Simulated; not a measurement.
# C3N4: one candidate of a structure search, part 2 of 4

Where does this trial cell of C3N4 go when cell and atoms are let free?

DFT PBE, scalar-relativistic, plane waves, PAW. Earlier steps stand in the parts before.

## Step 3: Rough relaxation on the coarse mesh

input.yaml

```yaml
crystal:
  lattice:
    - [4.784434, 0.0, 0.0]
    - [-2.392217, 4.143441, 0.0]
    - [0.0, 0.0, 14.0]
  atoms:
    - { symbol: C, position: [0.156913, 0.313826, 0.5] }
    - { symbol: C, position: [0.686174, 0.843087, 0.5] }
    - { symbol: C, position: [0.156913, 0.843087, 0.5] }
    - { symbol: "N", position: [0.32639134, 0.16319567, 0.5] }
    - { symbol: "N", position: [0.33333333, 0.66666667, 0.5] }
    - { symbol: "N", position: [0.83680433, 0.16319567, 0.5] }
    - { symbol: "N", position: [0.83680433, 0.67360866, 0.5] }
  periodic: [true, true, false]
basis:
  ecutwfc: 420
kpoints:
  mp_grid: { grid: [6, 6, 1] }
hamiltonian:
  xc: pbe
scf:
  occupations: { method: gaussian, width: 0.1 }
  lower_state_search: "off"
output:
  forces: true
  stress: true
  eigenvalues: true
relax:
  adjacent_minimum: "off"
  f_tol: 0.04
  max_steps: 70
  cell: { stress_2d_tol: 0.16 }
```

Launch:

```sh
$ dft run input.yaml --threads 1 --pin off --max-ram 2048MiB --backend cpu --events-out ev --progress --plain --runs-dir out
```

Log:

```text
Warning: crystal.periodic: the lattice vector that does not repeat stood 0.000° off the slab's normal, 14.000 Å along it as the deck builds it. The run solves the slab on a vector along the normal, 23.800 Å long, with every atom where it was (on the deck's vector they left 14.00 Å outside them, and the widest stretch free of ions among them is 0.00 Å). A fractional position that the run reports is one of the run's cell, which starts as this one, and not of the deck's: it goes into a deck with that cell's vectors. The slab on that cell runs as it stands in a deck that lists each atom with its symbol and moment, types crystal.periodic and leaves out crystal.checkpoint, crystal.saddle_side, crystal.structure_sha256, crystal.space_group, crystal.setting, crystal.reduce_to_primitive, crystal.supercell, crystal.defects and each atom's wyckoff. Where those keys changed the vectors of the plane, lay the indices of each lattice_plane and lattice_line anew on these rows. Along the normal they count this vector already. An outside_sphere can name other atoms there (type this run's as sites). In the order of the run's atom list the slab is: crystal.lattice: [[4.784434, 0.0, 0.0], [-2.392217, 4.143441, 0.0], [0.0, -0.0, 23.8]]; position: [0.156913, 0.313826, 0.2941176470588235]; position: [0.6861739999999998, 0.8430869999999999, 0.2941176470588235]; position: [0.15691299999999997, 0.8430869999999999, 0.2941176470588235]; position: [0.32639134, 0.16319567, 0.2941176470588235]; position: [0.3333333299999999, 0.6666666699999999, 0.2941176470588235]; position: [0.83680433, 0.16319567, 0.2941176470588235]; position: [0.8368043300000001, 0.6736086599999999, 0.2941176470588235];
Warning: RAYON_NUM_THREADS=1 ignored (pool sized by the plan → 1); use --threads N
crystal.periodic: the lattice vector that does not repeat stood 0.000° off the slab's normal, 14.000 Å along it as the deck builds it. The run solves the slab on a vector along the normal, 23.800 Å long, with every atom where it was (on the deck's vector they left 14.00 Å outside them, and the widest stretch free of ions among them is 0.00 Å). A fractional position that the run reports is one of the run's cell, which starts as this one, and not of the deck's: it goes into a deck with that cell's vectors. The slab on that cell runs as it stands in a deck that lists each atom with its symbol and moment, types crystal.periodic and leaves out crystal.checkpoint, crystal.saddle_side, crystal.structure_sha256, crystal.space_group, crystal.setting, crystal.reduce_to_primitive, crystal.supercell, crystal.defects and each atom's wyckoff. Where those keys changed the vectors of the plane, lay the indices of each lattice_plane and lattice_line anew on these rows. Along the normal they count this vector already. An outside_sphere can name other atoms there (type this run's as sites). In the order of the run's atom list the slab is: crystal.lattice: [[4.784434, 0.0, 0.0], [-2.392217, 4.143441, 0.0], [0.0, -0.0, 23.8]]; position: [0.156913, 0.313826, 0.2941176470588235]; position: [0.6861739999999998, 0.8430869999999999, 0.2941176470588235]; position: [0.15691299999999997, 0.8430869999999999, 0.2941176470588235]; position: [0.32639134, 0.16319567, 0.2941176470588235]; position: [0.3333333299999999, 0.6666666699999999, 0.2941176470588235]; position: [0.83680433, 0.16319567, 0.2941176470588235]; position: [0.8368043300000001, 0.6736086599999999, 0.2941176470588235];
Engine: dft, aarch64-unknown-linux-gnu
Pseudopotentials: kind: paw
Pseudopotential: C, paw, valence charge 4, recommended cutoff 420 eV (normal), C.paw
Pseudopotential: N, paw, valence charge 5, recommended cutoff 420 eV (normal), N.paw
Functional definition: PBE
  parameter kappa = 0.804
  parameter beta = 0.06672455060314922
  exchange = pbe_x(kappa = kappa, mu = beta*pi^2/3)
  correlation = pbe_c(beta = beta)
Crystal: 7 atoms, lattice volume = 471.812 Å³
Basis set: ecut = 420 eV, 9049 PW (Γ), exchange–correlation on 64×64×320 points (8 copies of the dense FFT grid, shifted against one another)
Bands: 23, of which v1, the nominal top of the filled ones, is band 16 counted from 1 (15 counted from 0)
Symmetry: 12 space group operations
Space group: P-6m2 (ITA 187), of the structure as read, at distance tolerance 7.8e-5 Å
k-points: 7 of 36 (time reversal used)
Non-local potential: C, projectors of the file, l = 0: 2, l = 1: 2, l = 2: 1
Non-local potential: N, projectors of the file, l = 0: 2, l = 1: 2, l = 2: 1
PAW form: soft (Blöchl's): semilocal exchange-correlation on the pseudo side does not see the compensation charge
PAW one-centre angular grid: C, 110 points (default); XC on 64 Gauss nodes
PAW one-centre angular grid: N, 110 points (default); XC on 64 Gauss nodes
Initial density: superposition of atomic densities (neutral atoms: chi_scale 0, normalization atom), corrected by the library's trained network
Initial wavefunctions: pseudopotential atomic-orbital guess
Functional: x = pbe(κ = 0.804, μ = 0.2195149727645171), c = pbe(β = 0.06672455060314922)
SCF iter   1: F=—  HF=-2286.302460 eV  |F-HF|=—  |Δ(HF+E_count)|=         —  Δρ=6.66e-3  dr2=2.09e-1  ethr=1.77e-3  ⟨swp⟩=8.3  Hψ=1077  notcnv=0  defer=2
preconditioner: auto → Resta (q_TF=auto, 1.742 Å⁻¹)  ε∞=1.4  [insulator: Δε(μ)=1.895 eV  Ē_g=14.554 eV  σ=0.100 eV  W_gap=1.00  n_scr=54 (ndim 8)  ℏωp=9.7 eV  f_vac=0.828  D(μ)=0.00/eV (n_scr^D=0)  ε∞_Penn≈1.4  vacuum switching on, ρ_ref=1.5e-2 e/Å³]
SCF iter   2: F=—  HF=-2286.263076 eV  |F-HF|=—  |Δ(HF+E_count)|=   3.94e-2  Δρ=5.08e-3  dr2=7.42e-2  ethr=6.53e-4  ⟨swp⟩=2.3  Hψ=341  notcnv=0  defer=12
SCF iter   3: F=—  HF=-2286.248735 eV  |F-HF|=—  |Δ(HF+E_count)|=   1.43e-2  Δρ=1.89e-3  dr2=8.31e-3  ethr=2.32e-4  ⟨swp⟩=2.1  Hψ=264  notcnv=0  defer=12
SCF iter   4: F=—  HF=-2286.248422 eV  |F-HF|=—  |Δ(HF+E_count)|=   3.12e-4  Δρ=3.98e-4  dr2=2.54e-4  ethr=2.60e-5  ⟨swp⟩=3.6  Hψ=369  notcnv=0  defer=12
SCF iter   5: F=—  HF=-2286.248917 eV  |F-HF|=—  |Δ(HF+E_count)|=   4.95e-4  Δρ=6.64e-5  dr2=9.60e-6  ethr=7.95e-7  ⟨swp⟩=3.4  Hψ=356  notcnv=0  defer=12
SCF iter   6: F=—  HF=-2286.248966 eV  |F-HF|=—  |Δ(HF+E_count)|=   4.82e-5  Δρ=3.13e-5  dr2=3.83e-6  ethr=3.00e-8  ⟨swp⟩=2.7  Hψ=340  notcnv=0  defer=14
iter 7 did not close the SCF: its close was put off until two iterations running show no level that it waits for move by more than its bar (scf_convergence_deferred on its scf_iter line)
SCF iter   7: F=-2286.248966 eV  HF=-2286.248966 eV  |F-HF|=2.63e-8  |Δ(HF+E_count)|=   9.02e-8  Δρ=4.88e-6  dr2=6.06e-8  ethr=3.13e-10  ⟨swp⟩=21.4  Hψ=1397  notcnv=0
iter 8 did not close the SCF: its close was put off until two iterations running show no level that it waits for move by more than its bar (scf_convergence_deferred on its scf_iter line)
SCF iter   8: F=-2286.248966 eV  HF=-2286.248966 eV  |F-HF|=3.06e-9  |Δ(HF+E_count)|=   4.37e-8  Δρ=1.35e-6  dr2=7.00e-9  ethr=1.89e-10  ⟨swp⟩=8.3  Hψ=847  notcnv=0
SCF iter   9: F=-2286.248966 eV  HF=-2286.248966 eV  |F-HF|=7.50e-11  |Δ(HF+E_count)|=  3.06e-10  Δρ=2.47e-7  dr2=1.79e-10  ethr=2.19e-11  ⟨swp⟩=2.6  Hψ=586  notcnv=0
SCF 1 converged in 9 iterations: F = -2286.248966 eV  dr2 = 1.79e-10
relax step   1: F+E_penalty+E_count = -2286.24896568 eV  Δ(F+E_penalty+E_count) = +0.000e0 eV  max|allowed force component| = 1.371e-1 eV/Å  Δτ_max = 0.0000 Å  P = -0.261 N/m  Ω = 471.812 Å³  fix = [c, alpha, beta]  reactions: c -0.000 N/m  (9 SCF iters, dr2 threshold 1.00e-7 eV, accepted)
Crystal: 7 atoms, lattice volume = 471.442 Å³
Initial density: handed on by an earlier stage of this run
Initial wavefunctions: those handed on with the density
iter 1 solved again at ethr=2.30e-7 eV; its pass at ethr=3.10e-3 eV (dr2=7.37e-5 eV) is discarded
SCF iter   1: F=—  HF=-2286.249713 eV  |F-HF|=—  |Δ(HF+E_count)|=         —  Δρ=1.46e-4  dr2=7.81e-5  ethr=2.30e-7  ⟨swp⟩=2.9  Hψ=856  notcnv=0
preconditioner: auto → Resta (q_TF=auto, 1.743 Å⁻¹)  ε∞=1.4  [insulator: Δε(μ)=1.636 eV  Ē_g=14.660 eV  σ=0.100 eV  W_gap=1.00  n_scr=54 (ndim 8)  ℏωp=9.7 eV  f_vac=0.834  D(μ)=0.00/eV (n_scr^D=0)  ε∞_Penn≈1.4  vacuum switching on, ρ_ref=1.6e-2 e/Å³]
SCF iter   2: F=—  HF=-2286.249610 eV  |F-HF|=—  |Δ(HF+E_count)|=   1.03e-4  Δρ=5.22e-5  dr2=8.92e-6  ethr=2.30e-7  ⟨swp⟩=2.0  Hψ=261  notcnv=0
SCF iter   3: F=—  HF=-2286.249608 eV  |F-HF|=—  |Δ(HF+E_count)|=   1.59e-6  Δρ=2.87e-5  dr2=3.10e-6  ethr=2.79e-8  ⟨swp⟩=2.4  Hψ=289  notcnv=0
SCF iter   4: F=-2286.249608 eV  HF=-2286.249608 eV  |F-HF|=3.69e-8  |Δ(HF+E_count)|=   6.17e-7  Δρ=7.64e-6  dr2=1.41e-7  ethr=2.19e-9  ⟨swp⟩=8.7  Hψ=1003  notcnv=0
SCF 2 converged in 4 iterations: F = -2286.249608 eV  dr2 = 1.41e-7
relax step   2: F+E_penalty+E_count = -2286.24960775 eV  Δ(F+E_penalty+E_count) = -6.421e-4 eV  max|allowed force component| = 5.529e-2 eV/Å  Δτ_max = 0.0009 Å  P = -0.072 N/m  Ω = 471.442 Å³  energy of the carried Pulay correction = +2.288e-4 eV  fix = [c, alpha, beta]  reactions: c -0.000 N/m  (4 SCF iters, dr2 threshold 7.00e-7 eV, accepted)
Crystal: 7 atoms, lattice volume = 471.350 Å³
iter 1 solved again at ethr=6.33e-8 eV; its pass at ethr=3.10e-3 eV (dr2=2.03e-5 eV) is discarded
SCF iter   1: F=—  HF=-2286.249813 eV  |F-HF|=—  |Δ(HF+E_count)|=         —  Δρ=8.62e-5  dr2=2.21e-5  ethr=6.33e-8  ⟨swp⟩=2.4  Hψ=817  notcnv=0
preconditioner: auto → Resta (q_TF=auto, 1.743 Å⁻¹)  ε∞=1.4  [insulator: Δε(μ)=1.642 eV  Ē_g=14.657 eV  σ=0.100 eV  W_gap=1.00  n_scr=54 (ndim 8)  ℏωp=9.7 eV  f_vac=0.834  D(μ)=0.00/eV (n_scr^D=0)  ε∞_Penn≈1.4  vacuum switching on, ρ_ref=1.6e-2 e/Å³]
SCF iter   2: F=—  HF=-2286.249730 eV  |F-HF|=—  |Δ(HF+E_count)|=   8.31e-5  Δρ=3.30e-5  dr2=2.95e-6  ethr=6.33e-8  ⟨swp⟩=2.0  Hψ=258  notcnv=0
SCF iter   3: F=—  HF=-2286.249730 eV  |F-HF|=—  |Δ(HF+E_count)|=   2.17e-7  Δρ=1.78e-5  dr2=1.11e-6  ethr=9.21e-9  ⟨swp⟩=2.6  Hψ=286  notcnv=0
SCF iter   4: F=-2286.249730 eV  HF=-2286.249730 eV  |F-HF|=1.96e-8  |Δ(HF+E_count)|=   1.94e-7  Δρ=4.51e-6  dr2=5.83e-8  ethr=5.97e-10  ⟨swp⟩=8.0  Hψ=963  notcnv=0
SCF 3 converged in 4 iterations: F = -2286.249730 eV  dr2 = 5.83e-8
relax step   3: F+E_penalty+E_count = -2286.24972997 eV  Δ(F+E_penalty+E_count) = -1.222e-4 eV  max|allowed force component| = 2.030e-3 eV/Å  Δτ_max = 0.0006 Å  P = +0.005 N/m  Ω = 471.350 Å³  energy of the carried Pulay correction = +2.854e-4 eV  fix = [c, alpha, beta]  reactions: c +0.000 N/m  (4 SCF iters, dr2 threshold 1.91e-7 eV, accepted)
Initial wavefunctions: pseudopotential atomic-orbital guess (no wavefunctions were taken with the density)
iter 1 solved again at ethr=2.26e-7 eV; its pass at ethr=3.10e-3 eV (dr2=7.22e-5 eV) is discarded
SCF iter   1: F=—  HF=-2286.249539 eV  |F-HF|=—  |Δ(HF+E_count)|=         —  Δρ=4.94e-6  dr2=6.24e-8  ethr=2.26e-7  ⟨swp⟩=5.4  Hψ=1779  notcnv=0
preconditioner: auto → Resta (q_TF=auto, 1.743 Å⁻¹)  ε∞=1.4  [insulator: Δε(μ)=1.641 eV  Ē_g=14.654 eV  σ=0.100 eV  W_gap=1.00  n_scr=54 (ndim 8)  ℏωp=9.7 eV  f_vac=0.834  D(μ)=0.00/eV (n_scr^D=0)  ε∞_Penn≈1.4  vacuum switching on, ρ_ref=1.6e-2 e/Å³]
SCF iter   2: F=—  HF=-2286.249520 eV  |F-HF|=—  |Δ(HF+E_count)|=   1.82e-5  Δρ=3.05e-6  dr2=2.35e-8  ethr=1.95e-10  ⟨swp⟩=3.6  Hψ=390  notcnv=0
SCF iter   3: F=—  HF=-2286.249520 eV  |F-HF|=—  |Δ(HF+E_count)|=  8.82e-11  Δρ=1.53e-6  dr2=4.84e-9  ethr=7.36e-11  ⟨swp⟩=2.1  Hψ=261  notcnv=0
SCF iter   4: F=—  HF=-2286.249520 eV  |F-HF|=—  |Δ(HF+E_count)|=   1.04e-9  Δρ=6.17e-7  dr2=7.34e-10  ethr=1.51e-11  ⟨swp⟩=2.7  Hψ=264  notcnv=0
SCF iter   5: F=-2286.249520 eV  HF=-2286.249520 eV  |F-HF|=7.78e-11  |Δ(HF+E_count)|=  2.74e-10  Δρ=1.58e-7  dr2=4.74e-11  ethr=2.24e-12  ⟨swp⟩=14.0  Hψ=967  notcnv=0
SCF 4 converged in 5 iterations: F = -2286.249520 eV  dr2 = 4.74e-11
relax step   4: F+E_penalty+E_count = -2286.24952043 eV  Δ(F+E_penalty+E_count) = +2.095e-4 eV  max|allowed force component| = 2.075e-3 eV/Å  Δτ_max = 0.0000 Å  P = +0.002 N/m  Ω = 471.350 Å³  fix = [c, alpha, beta]  reactions: c +0.000 N/m  stress off target by 2.49e-3 N/m on what of the cell is left free  SCF on the basis re-selected at this cell (its energy is not comparable with the rows above)  (5 SCF iters)
basis re-selected at this cell: Δ(F+E_penalty+E_count) = +2.095e-4 eV, ΔP = -0.003 N/m vs the last step (what re-selecting the basis moved, of the pressure what is left beyond the Pulay correction that the steps carried, after the strain that the cell walked since its last selection, with what the two solves' SCF thresholds leave and, on support functions, any second-order correction that the steps lacked; it is no measure of the basis error at this ecutwfc). This SCF's stress stands 2.49e-3 N/m from its target on what of the cell is left free (relax.cell.stress_2d_tol is 1.60e-1 N/m) and its largest allowed force component is 2.07e-3 eV/Å (relax.f_tol is 4.00e-2 eV/Å): within both
SCF converged after 5 iterations
Free energy (F): -2286.249520 eV
Harris-Foulkes:  -2286.249520 eV  (|F-HF|=7.78e-11)
Internal energy: -2286.249520 eV  (E = F + TS)
E sigma→0 (E₀):  -2286.249520 eV
Fermi energy:    -3.697655 eV
--- Per-component energies (eV) ---
  E_band       = -456.206492
  E_kinetic    = 796.583492
  E_local      = -26581.780880  (includes V_loc(G=0)·N_el)
  E_nonlocal   = 265.020375
  E_hartree    = 12819.727538
  E_xc         = -379.529830
  E_vxc        = -477.328171  (∫ρ·V_xc dr)
  E_paw        = -808.249902  (= ΣΔE_a)
  E_vpaw       = -98.156874  (= ΣTr[D̂ρ^β])
  E_aug_tail   = 0.000424  (compensation charges beyond the density's cutoff)
  E_ewald      = 11601.979262
  E_smearing   = -0.000000  (= −TS)
  E_closure    = -0.000000  (closes the sum)
  Σ components = -2286.249520   (vs F -2286.249520, Δ=0.00e0)
--- Forces (eV/Å), atoms counted from 1 ---
  atom   1  C     -0.00000000    -0.00207453    -0.00000000
  atom   2  C      0.00179660     0.00103727    -0.00000000
  atom   3  C     -0.00179660     0.00103727    -0.00000000
  atom   4  N      0.00154255     0.00089059     0.00000000
  atom   5  N      0.00000000     0.00000000     0.00000000
  atom   6  N     -0.00154255     0.00089059    -0.00000000
  atom   7  N      0.00000000    -0.00178118     0.00000000
  max |Σ_I F_I| component: 3.24e-16 eV/Å
--- 2D stress c σ (N/m, compression-positive) ---
        0.002488       0.000000       0.000000
       -0.000000       0.002488       0.000000
        0.000000       0.000000       0.000000
  P = ½ c Tr σ = 0.0025 N/m
--- Band table (eV; the first three rows and the last of 7) ---
  k-point 0: bands = ["-27.0155", "-22.7346", "-22.4914", "-22.4914", "-18.8797", "-18.8797", "-13.4664", "-12.8723", "-11.2909", "-11.2168", "-11.2168", "-8.1530", "-8.1530", "-7.1674", "-4.5184", "-4.5184", "-2.8769", "-2.8769", "-0.9313 (-0.9315°)", "-0.2153 (-0.2283°)", "0.4524", "0.6946", "1.3949"]
  k-point 1: bands = ["-26.8854", "-23.5374", "-22.5821", "-22.0971", "-18.5837", "-18.3026", "-13.6798", "-12.7067", "-11.9091", "-11.3718", "-10.8325", "-8.8708", "-8.2147", "-6.8924", "-5.0617", "-4.6252", "-2.6928", "-2.3838", "-0.6888 (-0.6891°)", "0.0278 (0.0148°)", "0.6964", "0.9381", "1.6735"]
  k-point 2: bands = ["-26.5308", "-24.4953", "-22.7412", "-21.9681", "-17.9057", "-16.9122", "-14.2816", "-13.3742", "-12.2455", "-11.5816", "-9.9829", "-9.8255", "-8.3301", "-6.7344", "-6.3957", "-4.8452", "-2.3143", "-1.3319", "0.0137 (0.0135°)", "0.7516 (0.7392°)", "1.4078", "1.6644", "1.9174"]
  k-point 6: bands = ["-26.0283", "-25.1966", "-23.3351", "-21.4374", "-17.0735", "-16.2334", "-14.7830", "-13.3586", "-13.0413", "-11.4524", "-10.9750", "-8.8706", "-7.9715", "-7.9274", "-6.2107", "-5.5854", "-2.4972", "0.0328", "1.6222 (1.6222°)", "1.7941 (1.7940°)", "1.9563 (1.9563°)", "2.3424", "2.6678"]
  ° read free of the cell's end (the report's vacuum.weakly_bound_levels)
--- Relaxed structure (3 steps of the walk, 3 accepted, 1 SCFs on fresh bases) ---
  F+E_penalty+E_count = -2286.24952043 eV   max|allowed force component| = 2.075e-3 eV/Å   (the final SCF, on the basis selected at the relaxed cell)
  cell:  # Å, volume = 471.3504 Å³
    - [4.782094485604991, 0.0, 0.0]
    - [-2.3910472428024954, 4.141415307831399, 0.0]
    - [0.0, 0.0, 23.8]
  atoms:
    - { symbol: C, position: [0.1567333753934914, 0.3134667507869828, 0.2941176470588235] }
    - { symbol: C, position: [0.6865332492130172, 0.8432666246065086, 0.2941176470588235] }
    - { symbol: C, position: [0.15673337539349153, 0.8432666246065086, 0.2941176470588235] }
    - { symbol: N, position: [0.32633382820930995, 0.16316691410465503, 0.2941176470588235] }
    - { symbol: N, position: [0.3333333333333333, 0.6666666666666666, 0.2941176470588235] }
    - { symbol: N, position: [0.8368330858953448, 0.16316691410465503, 0.2941176470588235] }
    - { symbol: N, position: [0.836833085895345, 0.6736661717906901, 0.2941176470588235] }
```

It took 25 s on 1 thread of Arm Neoverse V2, shared host; peak memory 0.49 GiB.

Relaxation path:

| step | energy from step 1 (eV/cell) | largest force component (eV/Å) | area (Å²) |
| --- | --- | --- | --- |
| 1 | 0.0000 | 0.1371 | 19.824 |
| 2 | -0.0006 | 0.0553 | 19.808 |
| 3 | -0.0008 | 0.0020 | 19.805 |
| 4 | -0.0006 | 0.0021 | 19.805 |

Step 1 is the start. The plane-wave basis is chosen anew at step 4, where the geometry repeats and the energy can jump. The program itself set the box along c to 23.8 Å, to cut off the images.

|  | before | after |
| --- | --- | --- |
| a (Å) | 4.784 | 4.782 |
| b (Å) | 4.784 | 4.782 |
| γ (°) | 120.0 | 120.0 |
| area (Å²/atom) | 2.83 | 2.83 |
| thickness between outermost nuclei (Å) | 0.00 | 0.00 |
| shortest distance (Å) | 1.327 | 1.326 |
| layer group | p-6m2 (No. 78) | p-6m2 (No. 78) |

[end of part 2 of 4]
